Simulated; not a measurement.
# CH10AlBSi2: single points with varied inputs

Aim: run CH10AlBSi2 under a spread of inputs, and see what each costs and gives.

Program: an electronic-structure code, Gaussian basis. Level of theory: the settings change from run to run. These are calculated values, not measurements.

## 1. The molecule

The geometry comes from an earlier relaxation with PBE0-D4 in a triple-zeta def2 set; it is a stationary point, not always the lowest conformer.

SMILES `[SiH3]C[BH][AlH][SiH3]`, 15 atoms, charge 0, spin multiplicity 1.

Atoms are counted from 1 here; the program's logs count them from 0.

Bond lengths: Si1–C2 1.911 Å, Si1–H6 1.485 Å, Si1–H7 1.485 Å, Si1–H8 1.489 Å, C2–B3 1.533 Å, C2–H9 1.092 Å, C2–H10 1.092 Å, B3–Al4 2.126 Å, B3–H11 1.205 Å, Al4–Si5 2.466 Å, Al4–H12 1.597 Å, Si5–H13 1.495 Å, Si5–H14 1.492 Å, Si5–H15 1.492 Å. Angles: C2–Si1–H6 109.7°, C2–Si1–H7 109.4°, C2–Si1–H8 111.1°, H6–Si1–H7 110.4°, H6–Si1–H8 108.1°, H7–Si1–H8 108.1°, Si1–C2–B3 94.6°, Si1–C2–H9 103.9°, Si1–C2–H10 108.1°, B3–C2–H9 118.4°, B3–C2–H10 117.7°, H9–C2–H10 111.0°, C2–B3–Al4 126.0°, C2–B3–H11 116.4°, Al4–B3–H11 117.1°, B3–Al4–Si5 122.5°, B3–Al4–H12 120.7°, Si5–Al4–H12 116.8° and more.

Coordinates:

```xyz
15
charge 0, multiplicity 1
Si   -0.04726    0.81507    1.73097
C     1.50125   -0.28093    1.49993
B     0.80102   -1.29351    0.58611
Al    0.38551   -1.03356   -1.48306
Si   -1.43718    0.41443   -2.29762
H    -0.04995    1.39485    3.09838
H    -0.04467    1.89486    0.71162
H    -1.29602    0.02094    1.56199
H     2.23807    0.39449    1.05958
H     1.82427   -0.62517    2.48448
H     0.33147   -2.26541    1.12284
H     1.25848   -1.78235   -2.59101
H    -0.87386    1.74012   -2.69825
H    -2.13844   -0.13341   -3.49512
H    -2.47459    0.68879   -1.26145
```

## 2. revPBE/def2-TZVPD

This run has a point charge of 2.00 e beside it.

Input file in.yaml:

```yaml
crystal:
  periodic: [false, false, false]
  atoms:
    - {symbol: Si, position_ang: [-0.047259, 0.815068, 1.730973]}
    - {symbol: C, position_ang: [1.501247, -0.280929, 1.499926]}
    - {symbol: B, position_ang: [0.801020, -1.293514, 0.586109]}
    - {symbol: Al, position_ang: [0.385508, -1.033558, -1.483056]}
    - {symbol: Si, position_ang: [-1.437181, 0.414426, -2.297616]}
    - {symbol: H, position_ang: [-0.049950, 1.394846, 3.098379]}
    - {symbol: H, position_ang: [-0.044665, 1.894861, 0.711619]}
    - {symbol: H, position_ang: [-1.296018, 0.020937, 1.561987]}
    - {symbol: H, position_ang: [2.238065, 0.394493, 1.059585]}
    - {symbol: H, position_ang: [1.824267, -0.625166, 2.484476]}
    - {symbol: H, position_ang: [0.331470, -2.265412, 1.122840]}
    - {symbol: H, position_ang: [1.258484, -1.782354, -2.591011]}
    - {symbol: H, position_ang: [-0.873855, 1.740116, -2.698245]}
    - {symbol: H, position_ang: [-2.138442, -0.133406, -3.495121]}
    - {symbol: H, position_ang: [-2.474591, 0.688793, -1.261446]}
basis:
  gaussian: {orbitals: def2-TZVPD, point_charges: [{charge: 2.00, position_ang: [6.257, -0.617, -0.517]}]}
hamiltonian: {xc: {name: revPBE}}
output: {forces: true}
```

Launch:

```
$ dft run in.yaml --threads 4 --pin off --events-out ev --progress --plain --max-ram 10444MiB
```

The program printed (excerpt; [...] marks lines left out):

```text
Functional definition: revPBE
  name "revPBE"
  cite "Zhang & Yang, Phys. Rev. Lett. 80, 890 (1998) doi:10.1103/PhysRevLett.80.890"
  cite "Perdew, Burke & Ernzerhof, Phys. Rev. Lett. 77, 3865 (1996) doi:10.1103/PhysRevLett.77.3865"
[...]
1663 factors; their error is unknown
[...]
mean field -24223.39559288 eV, -890.1933688312 hartree, gradient 1.0e-5 eV, S^2 0.000000; 0 other end points of the search recorded, 0 dependent functions left out
[...]
reference -24223.39568435 eV, -890.1933721927 hartree; 31, 31 occupied and 262, 262 virtual orbitals, 1663 factors
Total energy: -24223.39568435 eV, -890.1933721927 hartree
Atom 0 at    -0.047259     0.815068     1.730973 Å, force    -0.646525     0.428476     0.164936 eV/Å
Atom 1 at     1.501247    -0.280929     1.499926 Å, force     0.565280    -0.363451     0.097782 eV/Å
Atom 2 at     0.801020    -1.293514     0.586109 Å, force     0.004125    -0.176090    -0.270466 eV/Å
Atom 3 at     0.385508    -1.033558    -1.483056 Å, force    -0.452348    -0.012808     0.010967 eV/Å
Atom 4 at    -1.437181     0.414426    -2.297616 Å, force    -0.264977     0.052780    -0.122648 eV/Å
Atom 5 at    -0.049950     1.394846     3.098379 Å, force     0.095665     0.006533     0.153851 eV/Å
Atom 6 at    -0.044665     1.894861     0.711619 Å, force     0.107822     0.084210    -0.126992 eV/Å
Atom 7 at    -1.296018     0.020937     1.561987 Å, force    -0.030905    -0.154411    -0.039677 eV/Å
Atom 8 at     2.238065     0.394493     1.059585 Å, force     0.246372     0.381448    -0.111327 eV/Å
Atom 9 at     1.824267    -0.625166     2.484476 Å, force     0.071540    -0.029392     0.328484 eV/Å
Atom 10 at     0.331470    -2.265412     1.122840 Å, force    -0.063308    -0.077897     0.035018 eV/Å
Atom 11 at     1.258484    -1.782354    -2.591011 Å, force     0.410589    -0.069394    -0.143651 eV/Å
Atom 12 at    -0.873855     1.740116    -2.698245 Å, force     0.169515     0.132323    -0.020163 eV/Å
Atom 13 at    -2.138442    -0.133406    -3.495121 Å, force     0.024813    -0.121097    -0.107241 eV/Å
Atom 14 at    -2.474591     0.688793    -1.261446 Å, force    -0.018565    -0.017355     0.148147 eV/Å
Dipole moment:    -0.669839     0.212012     0.300585 e Å
```

It took 2.6 s on 4 threads of Intel Xeon Platinum 8488C, shared host.

Largest force 0.793 eV/Å, dipole 3.67 D.

## 3. PBE0/def2-mTZVP

Set apart from the defaults: atoms shaken by 0.15 Å, a grid of angular degree 47, D3(BJ) with three-body dispersion.

Input file in.yaml:

```yaml
crystal:
  periodic: [false, false, false]
  atoms:
    - {symbol: Si, position_ang: [-0.147586, 0.784496, 1.525225]}
    - {symbol: C, position_ang: [1.598535, -0.341859, 1.532457]}
    - {symbol: B, position_ang: [0.746440, -1.046938, 0.466288]}
    - {symbol: Al, position_ang: [0.291583, -0.935878, -1.572832]}
    - {symbol: Si, position_ang: [-1.313710, 0.081517, -2.483543]}
    - {symbol: H, position_ang: [-0.279356, 1.392362, 3.056358]}
    - {symbol: H, position_ang: [-0.016524, 1.860390, 0.814991]}
    - {symbol: H, position_ang: [-1.041911, 0.195893, 1.687806]}
    - {symbol: H, position_ang: [2.119373, 0.400081, 1.008440]}
    - {symbol: H, position_ang: [1.565029, -0.900540, 2.504117]}
    - {symbol: H, position_ang: [0.704598, -2.474828, 1.091925]}
    - {symbol: H, position_ang: [1.292135, -1.659638, -2.598824]}
    - {symbol: H, position_ang: [-0.950227, 1.675466, -2.818824]}
    - {symbol: H, position_ang: [-1.979819, -0.147277, -3.399066]}
    - {symbol: H, position_ang: [-2.444273, 0.705592, -1.136030]}
basis:
  gaussian: {orbitals: def2-mTZVP, final_grid: {core_spheres: 20, valence_spheres: 16, degree: 47}}
hamiltonian: {xc: {name: PBE0}, dispersion: d3bjatm}
output: {forces: true}
```

Launched as before.

The program printed (excerpt; [...] marks lines left out):

```text
Functional definition: PBE0
  name "PBE0"
  cite "Adamo & Barone, J. Chem. Phys. 110, 6158 (1999) doi:10.1063/1.478522"
  cite "Perdew, Burke & Ernzerhof, Phys. Rev. Lett. 77, 3865 (1996) doi:10.1103/PhysRevLett.77.3865"
  parent pbe
[...]
1274 factors; integrals over basis functions are off by at most 9.7e-4 eV
[...]
mean field -24206.21591410 eV, -889.5620272808 hartree, gradient 2.6e-5 eV, S^2 0.000000; 0 other end points of the search recorded, 0 dependent functions left out
[...]
reference -24206.21595962 eV, -889.5620289536 hartree; 31, 31 occupied and 103, 103 virtual orbitals, 1274 factors
Total energy: -24206.59440970 eV, -889.5759367374 hartree
Atom 0 at    -0.147586     0.784496     1.525225 Å, force    15.604471     6.466599     3.531979 eV/Å
Atom 1 at     1.598535    -0.341859     1.532457 Å, force    -4.377725    -1.064610    -0.620574 eV/Å
[...]
Atom 5 at    -0.279356     1.392362     3.056358 Å, force     0.646124    -0.515769    -1.474236 eV/Å
Atom 6 at    -0.016524     1.860390     0.814991 Å, force     0.319443     3.969602    -3.349834 eV/Å
Atom 7 at    -1.041911     0.195893     1.687806 Å, force   -16.155608   -10.426339     1.632358 eV/Å
Atom 8 at     2.119373     0.400081     1.008440 Å, force     2.004410     1.319738     0.687040 eV/Å
Atom 9 at     1.565029    -0.900540     2.504117 Å, force     1.438997     1.302713    -0.875107 eV/Å
Atom 10 at     0.704598    -2.474828     1.091925 Å, force    -0.852453     2.581603    -1.689870 eV/Å
Atom 11 at     1.292135    -1.659638    -2.598824 Å, force     0.040415    -0.070061     0.167512 eV/Å
Atom 12 at    -0.950227     1.675466    -2.818824 Å, force     0.141817    -1.822740     0.340076 eV/Å
Atom 13 at    -1.979819    -0.147277    -3.399066 Å, force    -7.571641    -3.030606   -10.277479 eV/Å
Atom 14 at    -2.444273     0.705592    -1.136030 Å, force     1.451781    -1.213726    -1.889140 eV/Å
Dipole moment:     0.076592     0.041705    -0.068315 e Å
```

Run time: 2.1 s. Hardware: 4 threads of Intel Xeon Platinum 8488C, shared host.

Largest force 19.297 eV/Å, dipole 0.53 D.

## 4. wB97X-V/def2-TZVPD

Options: atoms shaken by 0.03 Å, relativity set to none.

Input file in.yaml:

```yaml
crystal:
  periodic: [false, false, false]
  atoms:
    - {symbol: Si, position_ang: [-0.014731, 0.845490, 1.712814]}
    - {symbol: C, position_ang: [1.532164, -0.366433, 1.494001]}
    - {symbol: B, position_ang: [0.806394, -1.220930, 0.598505]}
    - {symbol: Al, position_ang: [0.413302, -1.010903, -1.481953]}
    - {symbol: Si, position_ang: [-1.441352, 0.455534, -2.312172]}
    - {symbol: H, position_ang: [-0.104923, 1.461686, 3.050478]}
    - {symbol: H, position_ang: [-0.078735, 1.855868, 0.680270]}
    - {symbol: H, position_ang: [-1.277400, -0.006280, 1.587097]}
    - {symbol: H, position_ang: [2.291170, 0.398894, 1.048785]}
    - {symbol: H, position_ang: [1.824766, -0.645197, 2.514548]}
    - {symbol: H, position_ang: [0.315635, -2.276326, 1.112953]}
    - {symbol: H, position_ang: [1.311002, -1.756419, -2.561647]}
    - {symbol: H, position_ang: [-0.850713, 1.713588, -2.679133]}
    - {symbol: H, position_ang: [-2.127384, -0.097584, -3.493385]}
    - {symbol: H, position_ang: [-2.472546, 0.746144, -1.301229]}
basis:
  gaussian: {orbitals: def2-TZVPD}
hamiltonian: {xc: {name: wB97X-V}, pseudopotentials: {relativity: none}}
output: {forces: true}
```

The command is unchanged.

The program printed (excerpt; [...] marks lines left out):

```text
Functional definition: wB97X-V
  name "wB97X-V"
  cite "Mardirossian & Head-Gordon, Phys. Chem. Chem. Phys. 16, 9904 (2014) doi:10.1039/C3CP54374A"
  cite "Becke, J. Chem. Phys. 107, 8554 (1997) doi:10.1063/1.475007"
  cite "Vydrov & Van Voorhis, J. Chem. Phys. 133, 244103 (2010) doi:10.1063/1.3521275"
[...]
      + integral(e_c_pw_opposite_spin*poly(b97_u_opposite, cos0, cos1)) + vv10(b, c)
1690 factors; their error is unknown
685 factors; integrals over basis functions are off by at most 9.0e-6 eV
[...]
mean field -24224.16444948 eV, -890.2216237898 hartree, gradient 3.4e-5 eV, S^2 0.000000; 0 other end points of the search recorded, 0 dependent functions left out
[...]
reference -24224.16444607 eV, -890.2216236648 hartree; 31, 31 occupied and 262, 262 virtual orbitals, 1690 factors
Total energy: -24224.16444607 eV, -890.2216236648 hartree
[...]
Atom 5 at    -0.104923     1.461686     3.050478 Å, force     0.308743     0.007149     0.124101 eV/Å
Atom 6 at    -0.078735     1.855868     0.680270 Å, force     0.171601     0.486754    -0.506940 eV/Å
Atom 7 at    -1.277400    -0.006280     1.587097 Å, force     0.481019     0.411213     0.013837 eV/Å
Atom 8 at     2.291170     0.398894     1.048785 Å, force    -1.090688    -1.262430     0.775983 eV/Å
Atom 9 at     1.824766    -0.645197     2.514548 Å, force     0.019559    -0.143448    -0.229552 eV/Å
Atom 10 at     0.315635    -2.276326     1.112953 Å, force     0.306379     0.989823    -0.486649 eV/Å
Atom 11 at     1.311002    -1.756419    -2.561647 Å, force     0.005727    -0.038425    -0.019073 eV/Å
Atom 12 at    -0.850713     1.713588    -2.679133 Å, force     0.385826     0.978860    -0.336298 eV/Å
Atom 13 at    -2.127384    -0.097584    -3.493385 Å, force    -0.132505    -0.057359    -0.258518 eV/Å
Atom 14 at    -2.472546     0.746144    -1.301229 Å, force    -0.196236     0.040616     0.235346 eV/Å
Dipole moment:     0.223931     0.137070     0.330894 e Å
```

It took 10 s on 4 threads of Intel Xeon Platinum 8488C, shared host; peak memory 1.6 GiB.

Largest force 4.977 eV/Å, dipole 2.03 D.

## 5. PBEsol/aug-cc-pVTZ

Set apart from the defaults: finite nuclei.

Input file in.yaml:

```yaml
crystal:
  periodic: [false, false, false]
  atoms:
    - {symbol: Si, position_ang: [-0.047259, 0.815068, 1.730973]}
    - {symbol: C, position_ang: [1.501247, -0.280929, 1.499926]}
    - {symbol: B, position_ang: [0.801020, -1.293514, 0.586109]}
    - {symbol: Al, position_ang: [0.385508, -1.033558, -1.483056]}
    - {symbol: Si, position_ang: [-1.437181, 0.414426, -2.297616]}
    - {symbol: H, position_ang: [-0.049950, 1.394846, 3.098379]}
    - {symbol: H, position_ang: [-0.044665, 1.894861, 0.711619]}
    - {symbol: H, position_ang: [-1.296018, 0.020937, 1.561987]}
    - {symbol: H, position_ang: [2.238065, 0.394493, 1.059585]}
    - {symbol: H, position_ang: [1.824267, -0.625166, 2.484476]}
    - {symbol: H, position_ang: [0.331470, -2.265412, 1.122840]}
    - {symbol: H, position_ang: [1.258484, -1.782354, -2.591011]}
    - {symbol: H, position_ang: [-0.873855, 1.740116, -2.698245]}
    - {symbol: H, position_ang: [-2.138442, -0.133406, -3.495121]}
    - {symbol: H, position_ang: [-2.474591, 0.688793, -1.261446]}
basis:
  gaussian: {orbitals: aug-cc-pVTZ, nuclear_model: gaussian}
hamiltonian: {xc: {name: PBEsol}}
output: {forces: true}
```

Same command.

The program printed (excerpt; [...] marks lines left out):

```text
Functional definition: PBEsol
  name "PBEsol"
  cite "Perdew et al., Phys. Rev. Lett. 100, 136406 (2008) doi:10.1103/PhysRevLett.100.136406"
  cite "Perdew, Burke & Ernzerhof, Phys. Rev. Lett. 77, 3865 (1996) doi:10.1103/PhysRevLett.77.3865"
  parent pbesol
[...]
2092 factors; their error is unknown
[...]
mean field -24161.57471356 eV, -887.9214934198 hartree, gradient 2.4e-5 eV, S^2 0.000000; 0 other end points of the search recorded, 0 dependent functions left out
[...]
reference -24161.57481763 eV, -887.9214972444 hartree; 31, 31 occupied and 441, 441 virtual orbitals, 2092 factors
Total energy: -24161.57481763 eV, -887.9214972444 hartree
Atom 0 at    -0.047259     0.815068     1.730973 Å, force     0.096014    -0.140687    -0.126080 eV/Å
Atom 1 at     1.501247    -0.280929     1.499926 Å, force    -0.028556    -0.168687    -0.120196 eV/Å
[...]
Atom 5 at    -0.049950     1.394846     3.098379 Å, force     0.004347     0.082342     0.246263 eV/Å
Atom 6 at    -0.044665     1.894861     0.711619 Å, force    -0.001493     0.173390    -0.170852 eV/Å
Atom 7 at    -1.296018     0.020937     1.561987 Å, force    -0.218161    -0.138462    -0.027451 eV/Å
Atom 8 at     2.238065     0.394493     1.059585 Å, force     0.190312     0.202325    -0.110646 eV/Å
Atom 9 at     1.824267    -0.625166     2.484476 Å, force     0.085199    -0.090002     0.288807 eV/Å
Atom 10 at     0.331470    -2.265412     1.122840 Å, force    -0.095185    -0.176571     0.091407 eV/Å
Atom 11 at     1.258484    -1.782354    -2.591011 Å, force     0.092826    -0.085247    -0.143094 eV/Å
Atom 12 at    -0.873855     1.740116    -2.698245 Å, force     0.085217     0.204520    -0.064679 eV/Å
Atom 13 at    -2.138442    -0.133406    -3.495121 Å, force    -0.114395    -0.073208    -0.193910 eV/Å
Atom 14 at    -2.474591     0.688793    -1.261446 Å, force    -0.162034     0.050703     0.155693 eV/Å
Dipole moment:     0.191466     0.059802     0.314766 e Å
```

Wall time 5.5 s (4 threads of Intel Xeon Platinum 8488C, shared host); peak memory 1.2 GiB.

Largest force 0.314 eV/Å, dipole 1.79 D.

## 6. B2GP-PLYP/def2-SVPD

This run has atoms shaken by 0.15 Å, the search for lower states set to full.

Input file in.yaml:

```yaml
crystal:
  periodic: [false, false, false]
  atoms:
    - {symbol: Si, position_ang: [-0.185974, 0.640173, 1.734842]}
    - {symbol: C, position_ang: [1.145704, -0.200676, 1.428687]}
    - {symbol: B, position_ang: [0.672143, -1.405335, 0.406235]}
    - {symbol: Al, position_ang: [0.536953, -1.236645, -1.321297]}
    - {symbol: Si, position_ang: [-1.471668, 0.445699, -2.040140]}
    - {symbol: H, position_ang: [-0.012133, 1.417022, 2.894630]}
    - {symbol: H, position_ang: [0.003291, 1.757688, 0.500204]}
    - {symbol: H, position_ang: [-1.381824, 0.107235, 1.794585]}
    - {symbol: H, position_ang: [2.383759, 0.320331, 1.085693]}
    - {symbol: H, position_ang: [1.952990, -0.683089, 2.241167]}
    - {symbol: H, position_ang: [0.154944, -2.170403, 1.292718]}
    - {symbol: H, position_ang: [1.171543, -1.759682, -2.602364]}
    - {symbol: H, position_ang: [-0.948527, 1.882235, -2.797504]}
    - {symbol: H, position_ang: [-2.320478, -0.311954, -3.350333]}
    - {symbol: H, position_ang: [-2.432392, 0.683205, -1.115281]}
basis:
  gaussian: {orbitals: def2-SVPD}
hamiltonian: {xc: {name: B2GP-PLYP}}
scf: {lower_state_search: full}
```

Launched as before.

The program printed (excerpt; [...] marks lines left out):

```text
Functional definition: B2GP-PLYP
  name "B2GP-PLYP"
  cite "Karton, Tarnopolsky, Lamère, Schatz & Martin, J. Phys. Chem. A 112, 12868 (2008) doi:10.1021/jp801805p"
  cite "Becke, Phys. Rev. A 38, 3098 (1988) doi:10.1103/PhysRevA.38.3098"
  cite "Lee, Yang & Parr, Phys. Rev. B 37, 785 (1988) doi:10.1103/PhysRevB.37.785"
[...]
1865 factors; integrals over basis functions are off by at most 1.1e-3 eV
[...]
mean field -24189.47346795 eV, -888.9467537330 hartree, gradient 7.1e-6 eV, S^2 0.000000; 0 other end points of the search recorded, 0 dependent functions left out
17 core orbitals not correlated: weight in the atoms' cores, before any rotation towards them, 1.000 or more for the frozen orbitals, at most 0.000 for the correlated occupied ones
reference -24189.47364845 eV, -888.9467603663 hartree; 14, 14 occupied and 161, 161 virtual orbitals, 1865 factors
second order -17.40105330 eV of doubles, -0.00000000 eV of singles
Total energy: -24195.73802764 eV, -889.1769720554 hartree
```

Run time: 3.4 s. Hardware: 4 threads of Intel Xeon Platinum 8488C, shared host.

## 7. RPBE/def2-SVP

Options: charge +1, multiplicity 2, D3(BJ) dispersion, high accuracy.

Input file in.yaml:

```yaml
crystal:
  periodic: [false, false, false]
  atoms:
    - {symbol: Si, position_ang: [-0.047259, 0.815068, 1.730973]}
    - {symbol: C, position_ang: [1.501247, -0.280929, 1.499926]}
    - {symbol: B, position_ang: [0.801020, -1.293514, 0.586109]}
    - {symbol: Al, position_ang: [0.385508, -1.033558, -1.483056]}
    - {symbol: Si, position_ang: [-1.437181, 0.414426, -2.297616]}
    - {symbol: H, position_ang: [-0.049950, 1.394846, 3.098379]}
    - {symbol: H, position_ang: [-0.044665, 1.894861, 0.711619]}
    - {symbol: H, position_ang: [-1.296018, 0.020937, 1.561987]}
    - {symbol: H, position_ang: [2.238065, 0.394493, 1.059585]}
    - {symbol: H, position_ang: [1.824267, -0.625166, 2.484476]}
    - {symbol: H, position_ang: [0.331470, -2.265412, 1.122840]}
    - {symbol: H, position_ang: [1.258484, -1.782354, -2.591011]}
    - {symbol: H, position_ang: [-0.873855, 1.740116, -2.698245]}
    - {symbol: H, position_ang: [-2.138442, -0.133406, -3.495121]}
    - {symbol: H, position_ang: [-2.474591, 0.688793, -1.261446]}
basis:
  gaussian: {orbitals: def2-SVP}
total_charge: 1
magnetization: {spin_polarized: true, initial_magnetization: 1}
hamiltonian: {xc: {name: RPBE}, dispersion: d3bj}
accuracy: high
output: {forces: true}
```

Same command.

The program printed (excerpt; [...] marks lines left out):

```text
Functional definition: RPBE
  name "RPBE"
  cite "Hammer, Hansen & Nørskov, Phys. Rev. B 59, 7413 (1999) doi:10.1103/PhysRevB.59.7413"
  cite "Perdew, Burke & Ernzerhof, Phys. Rev. Lett. 77, 3865 (1996) doi:10.1103/PhysRevLett.77.3865"
[...]
3063 factors; integrals over basis functions are off by at most 2.2e-8 eV
[...]
mean field -24208.55372506 eV, -889.6479402490 hartree, gradient 3.6e-8 eV, S^2 0.754961; 6 other end points of the search recorded, 0 dependent functions left out
[...]
reference -24208.55373001 eV, -889.6479404310 hartree; 31, 30 occupied and 101, 102 virtual orbitals, 3063 factors
Total energy: -24210.61540588 eV, -889.7237056215 hartree
Atom 0 at    -0.047259     0.815068     1.730973 Å, force    -0.553843     0.444600     0.128715 eV/Å
Atom 1 at     1.501247    -0.280929     1.499926 Å, force    -0.016117    -0.137990    -1.483836 eV/Å
[...]
Atom 5 at    -0.049950     1.394846     3.098379 Å, force     0.116772    -0.032412     0.255280 eV/Å
Atom 6 at    -0.044665     1.894861     0.711619 Å, force     0.083656     0.073259    -0.306897 eV/Å
Atom 7 at    -1.296018     0.020937     1.561987 Å, force    -0.189534    -0.253567    -0.110010 eV/Å
Atom 8 at     2.238065     0.394493     1.059585 Å, force     0.385777     0.445888    -0.069861 eV/Å
Atom 9 at     1.824267    -0.625166     2.484476 Å, force     0.186655    -0.533090     0.415893 eV/Å
Atom 10 at     0.331470    -2.265412     1.122840 Å, force    -0.475202    -0.613891    -0.597147 eV/Å
Atom 11 at     1.258484    -1.782354    -2.591011 Å, force     0.040359    -0.018664     0.148818 eV/Å
Atom 12 at    -0.873855     1.740116    -2.698245 Å, force     0.533535     0.055474     0.067886 eV/Å
Atom 13 at    -2.138442    -0.133406    -3.495121 Å, force     0.224234    -0.580093    -0.184967 eV/Å
Atom 14 at    -2.474591     0.688793    -1.261446 Å, force     0.017632    -0.142434     0.324262 eV/Å
Dipole moment:     0.195684    -0.231534    -0.085701 e Å
```

Run time: 6 s. Hardware: 4 threads of Intel Xeon Platinum 8488C, shared host.

Largest force 2.460 eV/Å, ⟨S²⟩ 0.755.

[end of part 1 of 2]
